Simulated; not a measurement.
# SrNbO3: a listed cell, distorted in several ways

A set of self-consistent runs on SrNbO3 under moves of single atoms, distortions that keep the symmetry, other functionals, to map its energy surface near the listed cell.

Program: an electronic-structure code. Level of theory: DFT PBEsol, scalar-relativistic, plane waves, PAW. These are calculated values, not measurements.

1 further run of the same task is left out (it didn't finish).

### 1 The system as given

The structure is cubic, space group Pm-3m (No. 221). Conventional cell: a = 4.070 Å, b = 4.070 Å, c = 4.070 Å, α = 90.00°, β = 90.00°, γ = 90.00°. Around Sr (site symmetry m-3m) lie 12 O at 2.88 Å. Around Nb (site symmetry m-3m) lie 6 O at 2.03 Å. O (site symmetry 4/mmm) is surrounded by 2 Nb at 2.03 Å and 4 Sr at 2.88 Å.

As a file:

```
Sr Nb O
1.0
     4.06969    0.00000    0.00000
     0.00000    4.06969    0.00000
     0.00000    0.00000    4.06969
Sr Nb O
1 1 3
Direct
  0.50000 0.50000 0.50000
  0.00000 0.00000 0.00000
  0.00000 0.50000 0.00000
  0.00000 0.00000 0.50000
  0.50000 0.00000 0.00000
```

The structure comes from the Materials Project (structure only).

### 2 Functional and cell changed: r2SCAN

The change: strain xx, yy, zz, yz, xz, xy = -3.2, -3.2, -3.2, +0.0, +0.0, +0.0 %.

Input file input.yaml:

```yaml
crystal:
  lattice:
    - [3.9401108348, 0.0, 0.0]
    - [0.0, 3.9401108348, 0.0]
    - [0.0, 0.0, 3.9401108348]
  atoms:
    - { symbol: Sr, position: [0.5, 0.5, 0.5] }
    - { symbol: Nb, position: [0.0, 0.0, 0.0] }
    - { symbol: O, position: [0.0, 0.5, 0.0] }
    - { symbol: O, position: [0.0, 0.0, 0.5] }
    - { symbol: O, position: [0.5, 0.0, 0.0] }
basis:
  ecutwfc: 500
kpoints:
  mp_grid: { grid: [10, 10, 10] }
hamiltonian:
  xc: r2scan
scf:
  occupations: { method: gaussian, width: 0.1 }
output:
  forces: true
  stress: true
  eigenvalues: true
```

Run with:

```
> dft run input.yaml --threads 1 --pin off --max-ram 1331MiB --backend cpu --events-out ev --progress --plain --runs-dir out
```

Output, shortened:

```text
Warning: RAYON_NUM_THREADS=1 ignored (pool sized by the plan → 1); use --threads N
[...]
Pseudopotentials: kind: paw
Pseudopotential: Sr, paw, valence charge 10, recommended cutoff 500 eV (meta_gga), Sr.paw
Pseudopotential: Nb, paw, valence charge 13, recommended cutoff 500 eV (meta_gga), Nb.paw
Pseudopotential: O, paw, valence charge 6, recommended cutoff 500 eV (meta_gga), O.paw
Functional definition: r2SCAN
[...]
Crystal: 5 atoms, lattice volume = 61.168 Å³
Basis set: ecut = 500 eV, 1551 PW (Γ), exchange–correlation on 120×120×120 points (64 copies of the dense FFT grid, shifted against one another)
Bands: 26, of which v1, the nominal top of the filled ones, is band 21 counted from 1 (20 counted from 0)
Symmetry: 48 space group operations
Space group: Pm-3m (ITA 221), of the structure as read, at distance tolerance 3.9e-5 Å
k-points: 56 of 1000
[...]
SCF iter   1: F=—  HF=-9831.823880 eV  |F-HF|=—  |Δ(HF+E_count)|=         —  Δρ=1.17e-2  dr2=9.42e-2  dr2_τ=2.88e-1  ethr=1.77e-3  ⟨swp⟩=7.3  Hψ=7579  notcnv=0
[...]
SCF iter   7: F=-9831.932257 eV  HF=-9831.932257 eV  |F-HF|=1.18e-8  |Δ(HF+E_count)|=   1.08e-7  Δρ=7.53e-6  dr2=2.82e-8  dr2_τ=2.20e-9  ethr=2.44e-10  ⟨swp⟩=10.1  Hψ=7348  notcnv=0
[...]
SCF converged after 7 iterations
Free energy (F): -9831.932257 eV
[...]
E sigma→0 (E₀):  -9831.928214 eV
Entropy (-TS):   -0.008085 eV (-1.617 meV/atom)
Fermi energy:    14.943703 eV
[...]
--- Forces (eV/Å), atoms counted from 1 ---
  atom   1  Sr    -0.00000000    -0.00000000    -0.00000000
  atom   2  Nb    -0.00000000    -0.00000000    -0.00000000
  atom   3  O      0.00000000     0.00000000     0.00000000
  atom   4  O      0.00000000     0.00000000     0.00000000
  atom   5  O      0.00000000    -0.00000000    -0.00000000
[...]
--- Stress (GPa, compression-positive) ---
       16.244787      -0.000000      -0.000000
       -0.000000      16.244787       0.000000
        0.000000       0.000000      16.244787
  P = ⅓ Tr σ = 16.2448 GPa (162.448 kbar)
--- Band table (eV; the first three rows and the last of 56) ---
  k-point 0: bands = ["-43.6548", "-23.0338", "-19.2150", "-19.2150", "-19.2150", "-7.5395", "-7.0692", "-7.0692", "-4.4132", "-4.4132", "-4.4132", "8.4996", "8.4996", "8.4996", "9.3658", "9.3658", "9.3658", "10.2695", "10.2695", "10.2695", "13.6442", "13.6442", "13.6442", "16.6481", [...]
[...]
```

Wall time 20 s (1 thread of an x86-64 CPU, shared host); peak memory 0.53 GiB.

### 3 A single atom displaced

The change: atom 1 (Sr) moved by 0.15 Å.

Input file input.yaml:

```yaml
crystal:
  lattice:
    - [4.0696897567, 0.0, 0.0]
    - [0.0, 4.0696897567, 0.0]
    - [0.0, 0.0, 4.0696897567]
  atoms:
    - { symbol: Sr, position: [0.4770326473, 0.5067179568, 0.528034078] }
    - { symbol: Nb, position: [0.0, 0.0, 0.0] }
    - { symbol: O, position: [0.0, 0.5, 0.0] }
    - { symbol: O, position: [0.0, 0.0, 0.5] }
    - { symbol: O, position: [0.5, 0.0, 0.0] }
basis:
  ecutwfc: 420
kpoints:
  mp_grid: { grid: [8, 8, 8] }
hamiltonian:
  xc: pbesol
scf:
  occupations: { method: gaussian, width: 0.1 }
output:
  forces: true
  stress: true
  eigenvalues: true
  populations: true
```

Run with:

```
> dft run input.yaml --threads 1 --pin off --max-ram 1331MiB --backend cpu --events-out ev --progress --plain --runs-dir out
```

Output, shortened:

```text
Warning: RAYON_NUM_THREADS=1 ignored (pool sized by the plan → 1); use --threads N
[...]
[... 1 set-up line as earlier in the session ...]
Pseudopotential: Sr, paw, valence charge 10, recommended cutoff 420 eV (normal), Sr.paw
Pseudopotential: Nb, paw, valence charge 13, recommended cutoff 420 eV (normal), Nb.paw
Pseudopotential: O, paw, valence charge 6, recommended cutoff 420 eV (normal), O.paw
Functional definition: PBEsol
[...]
Crystal: 5 atoms, lattice volume = 67.404 Å³
Basis set: ecut = 420 eV, 1357 PW (Γ), exchange–correlation on 60×60×60 points (8 copies of the dense FFT grid, shifted against one another)
Bands: 26, of which v1, the nominal top of the filled ones, is band 21 counted from 1 (20 counted from 0)
Symmetry: 1 space group operations
Space group: P1 (ITA 1), of the structure as read, at distance tolerance 4.1e-5 Å
k-points: 260 of 512 (time reversal used)
[...]
SCF converged after 8 iterations
Free energy (F): -9677.088505 eV
[...]
E sigma→0 (E₀):  -9677.083782 eV
Entropy (-TS):   -0.009446 eV (-1.889 meV/atom)
Fermi energy:    13.114257 eV
[...]
--- Forces (eV/Å), atoms counted from 1 ---
  atom   1  Sr     0.13127496    -0.03973690    -0.15708968
  atom   2  Nb    -0.21755871     0.06450595     0.26364982
  atom   3  O      0.06412488     0.01460785    -0.08049037
  atom   4  O      0.07201449    -0.02009365     0.06069150
  atom   5  O     -0.04982002    -0.01929415    -0.08678317
[...]
--- Stress (GPa, compression-positive) ---
       -6.309015      -0.075802      -0.317938
       -0.075802      -6.245450       0.092677
       -0.317938       0.092677      -6.343962
  P = ⅓ Tr σ = -6.2995 GPa (-62.995 kbar)
--- Band table (eV; the first three rows and the last of 260) ---
[... band rows left out ...]
[...]
--- Löwdin populations: 5 sites ---
  site symbol       q [e]
     0     Sr      8.2434
     1     Nb     12.0124
     2      O      6.7978
     3      O      6.7962
     4      O      6.7968
  spilling = 0.008620 (of n_electrons = 41.000000)
```

Wall time 1.7 min (1 thread of an x86-64 CPU, shared host); peak memory 0.67 GiB.

By site:

| atom | Löwdin electrons |
| --- | --- |
| Sr1 | 8.24 |
| Nb2 | 12.01 |
| O3 | 6.80 |
| O4 | 6.80 |
| O5 | 6.80 |

The Löwdin counts miss 0.35 of the 41 electrons, which the atomic orbitals do not span, so they are no charges.

### 4 A distortion that keeps the symmetry

What differs from the listed cell: strain xx, yy, zz, yz, xz, xy = -0.9, -0.9, -0.9, +0.0, +0.0, +0.0 %.

Input file input.yaml:

```yaml
crystal:
  lattice:
    - [4.0328997613, 0.0, 0.0]
    - [0.0, 4.0328997613, 0.0]
    - [0.0, 0.0, 4.0328997613]
  atoms:
    - { symbol: Sr, position: [0.5, 0.5, 0.5] }
    - { symbol: Nb, position: [0.0, 0.0, 0.0] }
    - { symbol: O, position: [0.0, 0.5, 0.0] }
    - { symbol: O, position: [0.0, 0.0, 0.5] }
    - { symbol: O, position: [0.5, 0.0, 0.0] }
basis:
  ecutwfc: 420
kpoints:
  mp_grid: { grid: [10, 10, 10] }
hamiltonian:
  xc: pbesol
scf:
  occupations: { method: gaussian, width: 0.1 }
output:
  forces: true
  stress: true
  eigenvalues: true
```

Run with:

```
> dft run input.yaml --threads 1 --pin off --max-ram 1331MiB --backend cpu --events-out ev --progress --plain --runs-dir out
```

Output, shortened:

```text
Warning: RAYON_NUM_THREADS=1 ignored (pool sized by the plan → 1); use --threads N
[...]
[... 5 set-up lines as earlier in the session ...]
[...]
Crystal: 5 atoms, lattice volume = 65.592 Å³
Basis set: ecut = 420 eV, 1309 PW (Γ), exchange–correlation on 54×54×54 points (8 copies of the dense FFT grid, shifted against one another)
Bands: 26, of which v1, the nominal top of the filled ones, is band 21 counted from 1 (20 counted from 0)
[... 1 set-up line as earlier in the session ...]
Space group: Pm-3m (ITA 221), of the structure as read, at distance tolerance 4.0e-5 Å
k-points: 56 of 1000
[...]
SCF iter   1: F=—  HF=-9677.186894 eV  |F-HF|=—  |Δ(HF+E_count)|=         —  Δρ=1.65e-2  dr2=1.46e-1  ethr=1.77e-3  ⟨swp⟩=6.9  Hψ=7641  notcnv=0
[...]
SCF iter   7: F=-9677.148975 eV  HF=-9677.148975 eV  |F-HF|=3.56e-9  |Δ(HF+E_count)|=   1.19e-7  Δρ=5.50e-6  dr2=1.42e-8  ethr=2.44e-10  ⟨swp⟩=10.3  Hψ=7421  notcnv=0
[...]
SCF converged after 7 iterations
Free energy (F): -9677.148975 eV
[...]
E sigma→0 (E₀):  -9677.144382 eV
Entropy (-TS):   -0.009186 eV (-1.837 meV/atom)
Fermi energy:    13.401601 eV
[...]
--- Forces (eV/Å), atoms counted from 1 ---
  atom   1  Sr    -0.00000000     0.00000000     0.00000000
  atom   2  Nb    -0.00000000    -0.00000000    -0.00000000
  atom   3  O      0.00000000    -0.00000000    -0.00000000
  atom   4  O      0.00000000     0.00000000    -0.00000000
  atom   5  O      0.00000000    -0.00000000    -0.00000000
[...]
--- Stress (GPa, compression-positive) ---
       -2.040335       0.000000       0.000000
        0.000000      -2.040335       0.000000
        0.000000       0.000000      -2.040335
  P = ⅓ Tr σ = -2.0403 GPa (-20.403 kbar)
--- Band table (eV; the first three rows and the last of 56) ---
[... band rows left out ...]
[...]
```

It took 10 s on 1 thread of an x86-64 CPU, shared host; peak memory 0.39 GiB.

### 5 A run with other settings

Edit input.yaml of step 4 so:

```diff
@@ -18,6 +18,6 @@
 scf:
-  occupations: { method: gaussian, width: 0.1 }
+  max_iter: 100
 output:
   forces: true
+  eigenvalues: true
   stress: true
-  eigenvalues: true
```

Run with:

```
> dft run input.yaml --threads 1 --pin off --max-ram 1331MiB --backend cpu --events-out ev --progress --plain --runs-dir out
```

Output:

```text
Error: YAML parse error: `scf.occupations.method` is required: fixed only where the cell keeps a band gap throughout the run, explicit beside scf.occupations.values (under evaluate: without them), else a smearing such as fermi_dirac (scf.occupations.width is optional; its entry in the input reference gives the default)
```

Wall time 0.03 s (1 thread, shared host); peak memory 0.05 GiB.

### 6 What went wrong

The run ended at the input check. Its message: «`scf.occupations.method` is required: fixed only where the cell keeps a band gap throughout the run, explicit beside scf.occupations.values (under evaluate: without them) ...»

In the input, scf.occupations.method is missing; scf.occupations.width is missing. A required setting is missing, and the program won't guess it.

What to do: set scf.occupations.method to gaussian and scf.occupations.width to 0.1.

### 7 A change within the space group

Against the listed cell: strain xx, yy, zz, yz, xz, xy = +4.9, +4.9, +4.9, +0.0, +0.0, +0.0 %.

Edit input.yaml of step 4 so:

```diff
@@ -2,5 +2,5 @@
   lattice:
-    - [4.0328997613, 0.0, 0.0]
-    - [0.0, 4.0328997613, 0.0]
-    - [0.0, 0.0, 4.0328997613]
+    - [4.2683313137, 0.0, 0.0]
+    - [0.0, 4.2683313137, 0.0]
+    - [0.0, 0.0, 4.2683313137]
   atoms:
```

Run with:

```
> dft run input.yaml --threads 1 --pin off --max-ram 1331MiB --backend cpu --events-out ev --progress --plain --runs-dir out
```

Output, shortened:

```text
Warning: RAYON_NUM_THREADS=1 ignored (pool sized by the plan → 1); use --threads N
[...]
[... 5 set-up lines as earlier in the session ...]
[...]
Crystal: 5 atoms, lattice volume = 77.763 Å³
Basis set: ecut = 420 eV, 1503 PW (Γ), exchange–correlation on 60×60×60 points (8 copies of the dense FFT grid, shifted against one another)
Bands: 26, of which v1, the nominal top of the filled ones, is band 21 counted from 1 (20 counted from 0)
[... 1 set-up line as earlier in the session ...]
Space group: Pm-3m (ITA 221), of the structure as read, at distance tolerance 4.3e-5 Å
k-points: 56 of 1000
[...]
SCF iter   1: F=—  HF=-9676.108504 eV  |F-HF|=—  |Δ(HF+E_count)|=         —  Δρ=1.63e-2  dr2=1.84e-1  ethr=1.77e-3  ⟨swp⟩=7.1  Hψ=7566  notcnv=0
[...]
SCF iter   8: F=-9676.068682 eV  HF=-9676.068682 eV  |F-HF|=1.21e-9  |Δ(HF+E_count)|=   1.04e-8  Δρ=1.29e-6  dr2=9.18e-10  ethr=2.44e-10  ⟨swp⟩=9.5  Hψ=6503  notcnv=0
[...]
SCF converged after 8 iterations
Free energy (F): -9676.068682 eV
[...]
E sigma→0 (E₀):  -9676.062368 eV
Entropy (-TS):   -0.012628 eV (-2.526 meV/atom)
Fermi energy:    10.644736 eV
[...]
--- Forces (eV/Å), atoms counted from 1 ---
  atom   1  Sr    -0.00000000     0.00000000    -0.00000000
  atom   2  Nb    -0.00000000    -0.00000000    -0.00000000
  atom   3  O      0.00000000    -0.00000000    -0.00000000
  atom   4  O      0.00000000     0.00000000    -0.00000000
  atom   5  O     -0.00000000    -0.00000000     0.00000000
[...]
--- Stress (GPa, compression-positive) ---
      -22.849780      -0.000000       0.000000
       -0.000000     -22.849780       0.000000
        0.000000       0.000000     -22.849780
  P = ⅓ Tr σ = -22.8498 GPa (-228.498 kbar)
--- Band table (eV; the first three rows and the last of 56) ---
[... band rows left out ...]
[...]
```

It took 11 s on 1 thread of an x86-64 CPU, shared host; peak memory 0.41 GiB.

### 8 Changing settings: mp_grid.grid [15, 15, 15], xc rpbe

Edit input.yaml of step 7 so:

```diff
@@ -14,5 +14,5 @@
 kpoints:
-  mp_grid: { grid: [10, 10, 10] }
+  mp_grid: { grid: [15, 15, 15] }
 hamiltonian:
-  xc: pbesol
+  xc: rpbe
 scf:
@@ -21,3 +21,3 @@
   forces: true
+  eigenvalues: true
   stress: true
-  eigenvalues: true
```

Run with:

```
> dft run input.yaml --threads 1 --pin off --max-ram 1331MiB --backend cpu --events-out ev --progress --plain --runs-dir out
```

Output, shortened:

```text
Warning: RAYON_NUM_THREADS=1 ignored (pool sized by the plan → 1); use --threads N
[...]
[... 4 set-up lines as earlier in the session ...]
Functional definition: RPBE
[...]
Crystal: 5 atoms, lattice volume = 77.763 Å³
Basis set: ecut = 420 eV, 1503 PW (Γ), exchange–correlation on 60×60×60 points (8 copies of the dense FFT grid, shifted against one another)
Bands: 26, of which v1, the nominal top of the filled ones, is band 21 counted from 1 (20 counted from 0)
[... 2 set-up lines as earlier in the session ...]
k-points: 120 of 3375
[...]
SCF iter   1: F=—  HF=-9823.737450 eV  |F-HF|=—  |Δ(HF+E_count)|=         —  Δρ=3.46e-3  dr2=1.07e-2  ethr=1.77e-3  ⟨swp⟩=7.0  Hψ=16077  notcnv=0
[...]
SCF iter   8: F=-9823.739578 eV  HF=-9823.739578 eV  |F-HF|=1.76e-9  |Δ(HF+E_count)|=   7.23e-8  Δρ=3.37e-6  dr2=1.22e-8  ethr=2.44e-10  ⟨swp⟩=9.6  Hψ=15067  notcnv=0
[...]
SCF converged after 8 iterations
Free energy (F): -9823.739578 eV
[...]
E sigma→0 (E₀):  -9823.735640 eV
Entropy (-TS):   -0.007876 eV (-1.575 meV/atom)
Fermi energy:    11.018630 eV
[...]
--- Forces (eV/Å), atoms counted from 1 ---
  atom   1  Sr    -0.00000000    -0.00000000     0.00000000
  atom   2  Nb    -0.00000000     0.00000000     0.00000000
  atom   3  O      0.00000000     0.00000000     0.00000000
  atom   4  O      0.00000000    -0.00000000     0.00000000
  atom   5  O     -0.00000000    -0.00000000    -0.00000000
[...]
--- Stress (GPa, compression-positive) ---
      -15.293201      -0.000000       0.000000
        0.000000     -15.293201       0.000000
       -0.000000       0.000000     -15.293201
  P = ⅓ Tr σ = -15.2932 GPa (-152.932 kbar)
--- Band table (eV; the first three rows and the last of 120) ---
[... band rows left out ...]
[...]
```

Run time: 25 s. Hardware: 1 thread of an x86-64 CPU, shared host; peak memory 0.49 GiB.

| run | ending | energy change | pressure (GPa) | gap (eV) | force (eV/Å) | cycles | time |
| --- | --- | --- | --- | --- | --- | --- | --- |
| step 7 | converged | - | -22.8 | 0.00 | 0.00 | 8 | 11 s |
| variant | converged | not comparable | -15.3 | 0.00 | 0.00 | 8 | 25 s |

Total energies don't compare across a change of functional; the pressure goes from -22.8 to -15.3 GPa. The k-point mesh changed too. Cost: 25 s against 11 s.

### 9 All points side by side

```
step                                  case  energy (meV/atom)  pressure (GPa)  largest force (eV/Å)  gap on the mesh (eV)
   2   functional and cell changed: r2SCAN                n/a            16.2                  0.00                  0.00
   3               a single atom displaced               +0.0            -6.3                  0.35                  0.00
   4  a distortion that keeps the symmetry             -12.1*            -2.0                  0.00                  0.00
   7       a change within the space group            +204.3*           -22.8                  0.00                  0.00
```

Energies are counted from step 3, with the smearing taken to zero; a star marks another k mesh, which can shift energies by itself, so starred rows don't rank against the others. Other atoms or functionals have another zero of energy (n/a). A gap of 0.00 means none on the mesh at this level.

**Reading.** Among the distorted cells of the listed formula and level the largest force, 0.35 eV/Å, acts on Nb2 in step 3. The distorted cells of the listed formula and level show no gap on the mesh. The final runs have no spin polarisation, so no magnetic state was tried and one may lie lower.
